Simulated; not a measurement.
# NaGe+ (singlet): correlated methods under varied settings

Aim: run NaGe+ (singlet) at one geometry under a spread of methods and options, and see what each costs and gives.

The runs use an electronic-structure code, Gaussian basis; the settings change from run to run.

38 further runs of the same task are left out: 12 for a known fault of the program, 9 that didn't finish, 17 set aside as unsound or not needed.

## Step 1: The geometry

The geometry is a PBE0/def2-TZVP stationary point (not a proven minimum) of the parent state, kept for this charge and spin. No spin-orbit coupling is included. The filled d shell of Ge may be among the frozen orbitals whatever the setting's name suggests; the logs give the count.

2 atoms, charge 1, spin multiplicity 1.

Atoms are counted from 1 here; the program's logs count them from 0.

Bond lengths: Ge1–Na2 2.818 Å.

## Step 2: MP2 on UHF/6-31G*

Contents of in.yaml:

```yaml
crystal:
  periodic: [false, false, false]
  atoms:
    - {symbol: Ge, position_ang: [0.000000, 0.000000, 0.000000]}
    - {symbol: Na, position_ang: [0.000000, 0.000000, 2.818200]}
basis:
  gaussian: {orbitals: "6-31G*"}
total_charge: 1
magnetization: {spin_polarized: true, initial_magnetization: 0}
hamiltonian: {pseudopotentials: {relativity: scalar}}
correlation: {method: mp2, electrons: outside_noble_gas}
accuracy: high
scf: {lower_state_search: light}
```

Launch:

```console
$ dft run in.yaml --threads 1 --pin off --events-out ev --progress --plain --max-ram 2393MiB
```

What it wrote:

```text
Functional definition: HF
  name "HF"
  cite "Fock, Z. Phys. 61, 126 (1930) doi:10.1007/BF01340294"
  parent pbe
  exchange = exact_x
  correlation = 0
851 factors; integrals over basis functions are off by at most 4.3e-9 eV
mean field evaluation 1: about -61341.5875 eV, gradient 8.8e0 eV
mean field evaluation 2: about -61341.5993 eV, gradient 8.8e0 eV
mean field evaluation 4: about -61341.7852 eV, gradient 3.9e-1 eV
mean field evaluation 8: about -61341.7879 eV, gradient 4.7e-4 eV
mean field evaluation 16: about -61341.9461 eV, gradient 1.0e0 eV
mean field evaluation 32: about -61341.7871 eV, gradient 2.2e-1 eV
mean field evaluation 64: about -61335.3189 eV, gradient 1.5e1 eV
mean field evaluation 96: about -61342.4082 eV, gradient 1.2e-8 eV
mean field evaluation 128: about -61334.0592 eV, gradient 1.5e1 eV
mean field evaluation 160: about -61342.2710 eV, gradient 1.1e0 eV
mean field evaluation 192: about -61342.4082 eV, gradient 5.6e-8 eV
mean field -61342.51313878 eV, -2254.2957784015 hartree, gradient 1.8e-8 eV, S^2 0.958283; 18 other end points of the search recorded, 0 dependent functions left out
19 core orbitals not correlated: weight in the atoms' cores, before any rotation towards them, 1.000 or more for the frozen orbitals, at most 0.000 for the correlated occupied ones
reference -61342.51313878 eV, -2254.2957784015 hartree; 2, 2 occupied and 33, 33 virtual orbitals, 851 factors
second order -1.01359166 eV of doubles, -0.00000000 eV of singles
Total energy: -61343.52673045 eV, -2254.3330272080 hartree
Relativity: scalar
```

Wall time 6.5 s (1 thread of Intel Xeon Platinum 8488C, shared host).

From the report: ⟨S²⟩ of the determinant 0.958 (pure singlet: 0.00). The determinant is far from a pure spin state, so its energy mixes those of several spin states (harmless only where they are near-degenerate, as at dissociation).

## Step 3: MP2 on RHF/def2-TZVP

Contents of in.yaml:

```yaml
crystal:
  periodic: [false, false, false]
  atoms:
    - {symbol: Ge, position_ang: [0.000000, 0.000000, 0.000000]}
    - {symbol: Na, position_ang: [0.000000, 0.000000, 2.818200]}
basis:
  gaussian: {orbitals: def2-TZVP}
total_charge: 1
magnetization: {spin_polarized: false}
correlation: {method: mp2, electrons: valence}
output: {forces: true}
```

Same command.

What it wrote, cut to the lines that bear on the results:

```text
Functional definition: HF
  name "HF"
  cite "Fock, Z. Phys. 61, 126 (1930) doi:10.1007/BF01340294"
  parent pbe
[...]
606 factors; integrals over basis functions are off by at most 1.2e-3 eV
[...]
mean field -60870.97193734 eV, -2236.9669588707 hartree, gradient 8.7e-6 eV, S^2 0.000000; 4 other end points of the search recorded, 0 dependent functions left out; unrestricted orbitals would lower it
10 core orbitals not correlated: weight in the atoms' cores, before any rotation towards them, 1.000 or more for the frozen orbitals, at most 0.000 for the correlated occupied ones
reference -60870.97193734 eV, -2236.9669588707 hartree; 11, 11 occupied and 59, 59 virtual orbitals, 606 factors
second order -9.71917659 eV of doubles, -0.00000000 eV of singles
[...]
Total energy: -60880.69111393 eV, -2237.3241320224 hartree
Atom 0 at     0.000000     0.000000     0.000000 Å, force    -0.000000     0.000000    -0.808933 eV/Å
Atom 1 at     0.000000     0.000000     2.818200 Å, force     0.000000    -0.000000     0.808933 eV/Å
Dipole moment:     0.000000     0.000000     1.417387 e Å
```

It took 1.8 s on 1 thread of Intel Xeon Platinum 8488C, shared host.

## Step 4: CASCI(2,4)/cc-pVDZ

Contents of in.yaml:

```yaml
crystal:
  periodic: [false, false, false]
  atoms:
    - {symbol: Ge, position_ang: [0.000000, 0.000000, 0.000000]}
    - {symbol: Na, position_ang: [0.000000, 0.000000, 2.818200]}
basis:
  gaussian: {orbitals: cc-pVDZ, point_charges: [{charge: 1.00, position_ang: [3.385, -0.054, 0.427]}]}
total_charge: 1
correlation: {active_space: {window: {electrons: 2, orbitals: 4}, fixed_orbitals: true}}
output: {forces: true}
```

Same command.

What it wrote, cut to the lines that bear on the results:

```text
Functional definition: HF
  name "HF"
  cite "Fock, Z. Phys. 61, 126 (1930) doi:10.1007/BF01340294"
  parent pbe
[...]
496 factors; integrals over basis functions are off by at most 4.2e-4 eV
[...]
mean field -60866.62854609 eV, -2236.8073421863 hartree, gradient 7.7e-6 eV, S^2 0.000000; 6 other end points of the search recorded, 0 dependent functions left out
reference -60866.62854609 eV, -2236.8073421863 hartree; 21, 21 occupied and 24, 24 virtual orbitals, 496 factors
state -60866.87530299 eV, -2236.8164103351 hartree
[...]
Total energy: -60866.87530299 eV, -2236.8164103351 hartree
Atom 0 at     0.000000     0.000000     0.000000 Å, force    -0.336258     0.005364    -1.444156 eV/Å
Atom 1 at     0.000000     0.000000     2.818200 Å, force     0.006908    -0.000110     1.396859 eV/Å
Dipole moment:    -0.454161     0.007245     1.483694 e Å
```

It took 1.2 s on 1 thread of Intel Xeon Platinum 8488C, shared host.

From the report: 16 determinants; active occupations 1.75, 0.20, 0.04, 0.00.

## Step 5: CCSDTQ on RHF/6-31G

Contents of in.yaml:

```yaml
crystal:
  periodic: [false, false, false]
  atoms:
    - {symbol: Ge, position_ang: [0.000000, 0.000000, 0.000000]}
    - {symbol: Na, position_ang: [0.000000, 0.000000, 2.818200]}
basis:
  gaussian: {orbitals: 6-31G}
total_charge: 1
magnetization: {spin_polarized: false}
correlation: {method: ccsdtq, electrons: outside_noble_gas}
output: {forces: true}
```

Launched as before.

What it wrote, cut to the lines that bear on the results:

```text
Functional definition: HF
  name "HF"
  cite "Fock, Z. Phys. 61, 126 (1930) doi:10.1007/BF01340294"
  parent pbe
[...]
655 factors; integrals over basis functions are off by at most 1.2e-7 eV
[...]
mean field -60861.64244811 eV, -2236.6241064651 hartree, gradient 4.6e-6 eV, S^2 0.000000; 5 other end points of the search recorded, 0 dependent functions left out; unrestricted orbitals would lower it
[...]
determinant -60861.64244811 eV, -2236.6241064651 hartree, with singles and doubles -60862.77770459 eV, -2236.6658263713 hartree
determinant -60860.31105329 eV, -2236.5751786081 hartree, with singles and doubles -60861.31643045 eV, -2236.6121255371 hartree
19 core orbitals not correlated: weight in the atoms' cores, before any rotation towards them, 1.000 or more for the frozen orbitals, at most 0.000 for the correlated occupied ones
reference -60861.64244811 eV, -2236.6241064651 hartree; 2, 2 occupied and 21, 21 virtual orbitals, 655 factors
second order -0.74783450 eV of doubles, -0.00000000 eV of singles
cycle   1  -0.97236072 eV  change   -2.2e-1 eV  update   6.0e-2
[...]
cycle  17  -1.17927541 eV  change    2.6e-9 eV  update   3.4e-7
[...]
Total energy: -60862.82172352 eV, -2236.6674440372 hartree
Atom 0 at     0.000000     0.000000     0.000000 Å, force     0.000000    -0.000000    -0.992867 eV/Å
Atom 1 at     0.000000     0.000000     2.818200 Å, force    -0.000000     0.000000     0.992867 eV/Å
Dipole moment:    -0.000000    -0.000000     1.359726 e Å
```

Run time: 7.5 s. Hardware: 1 thread of Intel Xeon Platinum 8488C, shared host.

From the report: correlation -1.1793 eV; T1 0.015; largest double amplitude 0.17.

## Step 6: MP2 on RHF/pcseg-2

Contents of in.yaml:

```yaml
crystal:
  periodic: [false, false, false]
  atoms:
    - {symbol: Ge, position_ang: [0.000000, 0.000000, 0.000000]}
    - {symbol: Na, position_ang: [0.000000, 0.000000, 2.818200]}
basis:
  gaussian: {orbitals: pcseg-2}
total_charge: 1
magnetization: {spin_polarized: false}
correlation: {method: mp2, electrons: valence}
output: {forces: true}
```

Launched as before.

What it wrote, cut to the lines that bear on the results:

```text
Functional definition: HF
  name "HF"
  cite "Fock, Z. Phys. 61, 126 (1930) doi:10.1007/BF01340294"
  parent pbe
[...]
463 factors; integrals over basis functions are off by at most 1.4e-3 eV
[...]
mean field -60871.16117601 eV, -2236.9739132635 hartree, gradient 2.7e-6 eV, S^2 0.000000; 4 other end points of the search recorded, 0 dependent functions left out; unrestricted orbitals would lower it
10 core orbitals not correlated: weight in the atoms' cores, before any rotation towards them, 1.000 or more for the frozen orbitals, at most 0.000 for the correlated occupied ones
reference -60871.16117601 eV, -2236.9739132635 hartree; 11, 11 occupied and 41, 41 virtual orbitals, 463 factors
second order -3.93839411 eV of doubles, -0.00000000 eV of singles
[...]
Total energy: -60875.09957012 eV, -2237.1186465776 hartree
Atom 0 at     0.000000     0.000000     0.000000 Å, force    -0.000000    -0.000000    -0.870309 eV/Å
Atom 1 at     0.000000     0.000000     2.818200 Å, force     0.000000     0.000000     0.870309 eV/Å
Dipole moment:     0.000000     0.000000     1.437158 e Å
```

It took 1.3 s on 1 thread of Intel Xeon Platinum 8488C, shared host.

## Step 7: CISD/aug-cc-pVDZ

Contents of in.yaml:

```yaml
crystal:
  periodic: [false, false, false]
  atoms:
    - {symbol: Ge, position_ang: [0.000000, 0.000000, 0.000000]}
    - {symbol: Na, position_ang: [0.000000, 0.000000, 2.818200]}
basis:
  gaussian: {orbitals: aug-cc-pVDZ}
total_charge: 1
correlation: {active_space: {ras: {orbitals: [11, 0, 42], electrons: 22, max_holes: 2, max_particles: 2}, fixed_orbitals: true}}
output: {forces: true}
```

Same command.

What it wrote, cut to the lines that bear on the results:

```text
Functional definition: HF
  name "HF"
  cite "Fock, Z. Phys. 61, 126 (1930) doi:10.1007/BF01340294"
  parent pbe
[...]
663 factors; integrals over basis functions are off by at most 5.3e-4 eV
[...]
mean field -60870.18719844 eV, -2236.9381202481 hartree, gradient 6.0e-7 eV, S^2 0.000000; 2 other end points of the search recorded, 0 dependent functions left out
reference -60870.18719844 eV, -2236.9381202481 hartree; 21, 21 occupied and 42, 42 virtual orbitals, 663 factors
state -60872.61343830 eV, -2237.0272829182 hartree
[...]
Total energy: -60872.61343830 eV, -2237.0272829182 hartree
Atom 0 at     0.000000     0.000000     0.000000 Å, force    -0.000000     0.000000    -0.971237 eV/Å
Atom 1 at     0.000000     0.000000     2.818200 Å, force     0.000000    -0.000000     0.971237 eV/Å
Dipole moment:    -0.000000    -0.000000     1.416505 e Å
```

It took 13 s on 1 thread of Intel Xeon Platinum 8488C, shared host; peak memory 0.34 GiB.

From the report: 80,351 determinants.

## Step 8: FCI/STO-3G

Contents of in.yaml:

```yaml
crystal:
  periodic: [false, false, false]
  atoms:
    - {symbol: Ge, position_ang: [0.000000, 0.000000, 0.000000]}
    - {symbol: Na, position_ang: [0.000000, 0.000000, 2.818200]}
basis:
  gaussian: {orbitals: STO-3G}
total_charge: 1
correlation: {method: fci, electrons: outside_noble_gas}
scf: {lower_state_search: off}
output: {forces: true}
```

Launched as before.

What it wrote, cut to the lines that bear on the results:

```text
Functional definition: HF
  name "HF"
  cite "Fock, Z. Phys. 61, 126 (1930) doi:10.1007/BF01340294"
  parent pbe
[...]
340 factors; integrals over basis functions are off by at most 4.1e-8 eV
[...]
mean field -60175.52609461 eV, -2211.4097955403 hartree, gradient 2.5e-6 eV, S^2 0.000000; 0 other end points of the search recorded, 0 dependent functions left out; unrestricted orbitals would lower it
19 core orbitals not correlated: weight in the atoms' cores, before any rotation towards them, 0.999 or more for the frozen orbitals, at most 0.001 for the correlated occupied ones
reference -60175.52609461 eV, -2211.4097955403 hartree; 2, 2 occupied and 6, 6 virtual orbitals, 340 factors
state -60176.38117497 eV, -2211.4412191640 hartree
[...]
Total energy: -60176.38117497 eV, -2211.4412191640 hartree
Atom 0 at     0.000000     0.000000     0.000000 Å, force     0.000000    -0.000000     0.898853 eV/Å
Atom 1 at     0.000000     0.000000     2.818200 Å, force    -0.000000    -0.000000    -0.898853 eV/Å
Dipole moment:     0.000000    -0.000000     1.636860 e Å
Checks for a lower state left out: starts, cluster_reference, orbital_swaps, neighbouring_geometries, increment
```

It took 0.36 s on 1 thread of Intel Xeon Platinum 8488C, shared host.

From the report: 208 determinants, symmetry A1.

## Step 9: CCSD(T) on RHF/aug-cc-pVDZ

Contents of in.yaml:

```yaml
crystal:
  periodic: [false, false, false]
  atoms:
    - {symbol: Ge, position_ang: [0.000000, 0.000000, 0.000000]}
    - {symbol: Na, position_ang: [0.000000, 0.000000, 2.818200]}
basis:
  gaussian: {orbitals: aug-cc-pVDZ}
total_charge: 1
magnetization: {spin_polarized: false}
correlation: {method: ccsd_t, electrons: outside_noble_gas}
scf: {lower_state_search: off}
```

Launched as before.

What it wrote, cut to the lines that bear on the results:

```text
Functional definition: HF
  name "HF"
  cite "Fock, Z. Phys. 61, 126 (1930) doi:10.1007/BF01340294"
  parent pbe
[...]
663 factors; integrals over basis functions are off by at most 5.3e-4 eV
[...]
mean field -60870.18719844 eV, -2236.9381202481 hartree, gradient 6.0e-7 eV, S^2 0.000000; 0 other end points of the search recorded, 0 dependent functions left out
19 core orbitals not correlated: weight in the atoms' cores, before any rotation towards them, 1.000 or more for the frozen orbitals, at most 0.000 for the correlated occupied ones
reference -60870.18719844 eV, -2236.9381202481 hartree; 2, 2 occupied and 42, 42 virtual orbitals, 663 factors
second order -1.40111692 eV of doubles, -0.00000000 eV of singles
cycle   1  -1.76803824 eV  change   -3.7e-1 eV  update   6.7e-2
[...]
cycle  12  -2.03232226 eV  change   -2.2e-6 eV  update   2.0e-6
perturbative correction -0.04123136 eV, -0.0015152244 hartree
Total energy: -60872.26075207 eV, -2237.0143219381 hartree
Checks for a lower state left out: stability, starts, cluster_reference, orbital_swaps, neighbouring_geometries, increment
```

Run time: 0.93 s. Hardware: 1 thread of Intel Xeon Platinum 8488C, shared host.

From the report: correlation -2.0736 eV; T1 0.010; largest double amplitude 0.17.

## Step 10: HF/6-31G*

Contents of in.yaml:

```yaml
crystal:
  periodic: [false, false, false]
  atoms:
    - {symbol: Ge, position_ang: [0.000000, 0.000000, 0.000000]}
    - {symbol: Na, position_ang: [0.000000, 0.000000, 2.818200]}
basis:
  gaussian: {orbitals: "6-31G*"}
total_charge: 1
magnetization: {spin_polarized: true, initial_magnetization: 0}
hamiltonian: {xc: hf}
scf: {lower_state_search: light}
output: {orbitals: {seedname: orbitals}}
```

Launched as before.

What it wrote, cut to the lines that bear on the results:

```text
Functional definition: HF
  name "HF"
  cite "Fock, Z. Phys. 61, 126 (1930) doi:10.1007/BF01340294"
  parent pbe
[...]
469 factors; integrals over basis functions are off by at most 9.2e-4 eV
[...]
mean field -60863.67330975 eV, -2236.6987392537 hartree, gradient 5.5e-6 eV, S^2 0.960833; 6 other end points of the search recorded, 0 dependent functions left out
reference -60863.67330975 eV, -2236.6987392537 hartree; 21, 21 occupied and 33, 33 virtual orbitals, 469 factors
Total energy: -60863.67330975 eV, -2236.6987392537 hartree
```

Run time: 2.2 s. Hardware: 1 thread of Intel Xeon Platinum 8488C, shared host.

From the report: ⟨S²⟩ of the determinant 0.961 (pure singlet: 0.00). The determinant is far from a pure spin state, so its energy mixes those of several spin states (harmless only where they are near-degenerate, as at dissociation).

## Step 11: The runs in one table

Where basis and cores are those of an earlier FCI/aug-cc-pVDZ run (-60872.2845 eV), and the state is the same kind, the miss against it is given.

```
                                     level         correlated  functions  energy (eV)  from FCI (meV)    time
        MP2 on UHF/6-31G* (relativity set)  outside noble gas         54  -61343.5267                   6.5 s
                      MP2 on RHF/def2-TZVP            valence         80  -60880.6911                   1.8 s
CASCI(2,4)/cc-pVDZ (beside a point charge)                            45  -60866.8753                   1.2 s
                       CCSDTQ on RHF/6-31G  outside noble gas         42  -60862.8217                   7.5 s
                        MP2 on RHF/pcseg-2            valence         62  -60875.0996                   1.3 s
                          CISD/aug-cc-pVDZ            valence         63  -60872.6134                    13 s
                                FCI/STO-3G  outside noble gas         27  -60176.3812                  0.36 s
                CCSD(T) on RHF/aug-cc-pVDZ  outside noble gas         63  -60872.2608            23.7  0.93 s
                                 HF/6-31G*                            54  -60863.6733                   2.2 s
```

## Step 12: Outcome

```
quantity                   value
    runs                       9
quickest      FCI/STO-3G, 0.36 s
 slowest  CISD/aug-cc-pVDZ, 13 s
```

**Reading.** Total energies in different bases, with other cores or another treatment of relativity can't be set against each other. CISD/aug-cc-pVDZ took 36 times as long as FCI/STO-3G; the jobs differ in more than the method.
